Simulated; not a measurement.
**Ti4C3N (R-3m): conversion between chain and input file**

The task is a conversion between chain and input file, for Ti4C3N (R-3m).

Computed with the Python package of the program.

## 1. Starting point

It takes space group R-3m (No. 166, trigonal). Conventional cell: a = 3.047 Å, b = 3.047 Å, c = 29.855 Å, α = 90.00°, β = 90.00°, γ = 120.00°. Ti (site symmetry 3m) is surrounded by 6 C at 2.15 to 2.18 Å. Ti (site symmetry 3m) has 3 C at 2.12 Å and 3 N at 2.17 Å as nearest neighbours. C (site symmetry 3m) has 6 Ti at 2.12 to 2.18 Å as nearest neighbours. Around C (site symmetry -3m) lie 6 Ti at 2.15 Å. Around N (site symmetry -3m) lie 6 Ti at 2.17 Å.

The script holds or builds the structure itself.

## 2. The code

Input file ti4c3n_convert.py:

```python
"""Write the input file for Ti4C3N without running it."""

import dft as az
import numpy as np

vectors = np.array([
    [1.523427, 0.879551, 9.951787],
    [-1.523427, 0.879551, 9.951787],
    [0.0, -1.759102, 9.951787],
])
structure = (
    az.Lattice.of(vectors)
    .atom("Ti", (0.874591, 0.874591, 0.874591))
    .atom("Ti", (0.125409, 0.125409, 0.125409))
    .atom("Ti", (0.37589, 0.37589, 0.37589))
    .atom("Ti", (0.62411, 0.62411, 0.62411))
    .atom("C", (0.251251, 0.251251, 0.251251))
    .atom("C", (0.5, 0.5, 0.5))
    .atom("C", (0.748749, 0.748749, 0.748749))
    .atom("N", (0.0, 0.0, 0.0))
)

calculation = (
    structure.calculation()
    .functional(az.Functional.PBESOL)
    .pseudopotentials("paw")
    .kpoints(10)
    .occupations("Fermi-Dirac")
    .elastic("clamped_ion")
)
print(calculation.to_yaml())
```

## 3. Running it

Command:

```console
python ti4c3n_convert.py
```

Standard output:

```text
crystal:
  lattice:
    - [1.523427, 0.879551, 9.951787]
    - [-1.523427, 0.879551, 9.951787]
    - [0.0, -1.759102, 9.951787]
  atoms:
    - { symbol: Ti, position: [0.874591, 0.874591, 0.874591] }
    - { symbol: Ti, position: [0.125409, 0.125409, 0.125409] }
    - { symbol: Ti, position: [0.37589, 0.37589, 0.37589] }
    - { symbol: Ti, position: [0.62411, 0.62411, 0.62411] }
    - { symbol: C, position: [0.251251, 0.251251, 0.251251] }
    - { symbol: C, position: [0.5, 0.5, 0.5] }
    - { symbol: C, position: [0.748749, 0.748749, 0.748749] }
    - { symbol: "N", position: [0.0, 0.0, 0.0] }
kpoints:
  mp_grid:
    grid: [10, 10, 10]
hamiltonian:
  xc: pbesol
  pseudopotentials:
    kind: paw
scf:
  occupations:
    method: fermi_dirac
elastic:
  mode: clamped_ion
```

Wall time 0.5 s (1 thread of Intel Xeon Platinum 8259CL at 2.50GHz (Skylake/Cascade Lake), shared host).

## 4. Summary of results

| quantity | value |
| --- | --- |
| runs of the engine | 0 |

The script starts no self-consistent run: it reads, plans or converts the input. The input is only written out: it wasn't run, and its settings aren't tested.
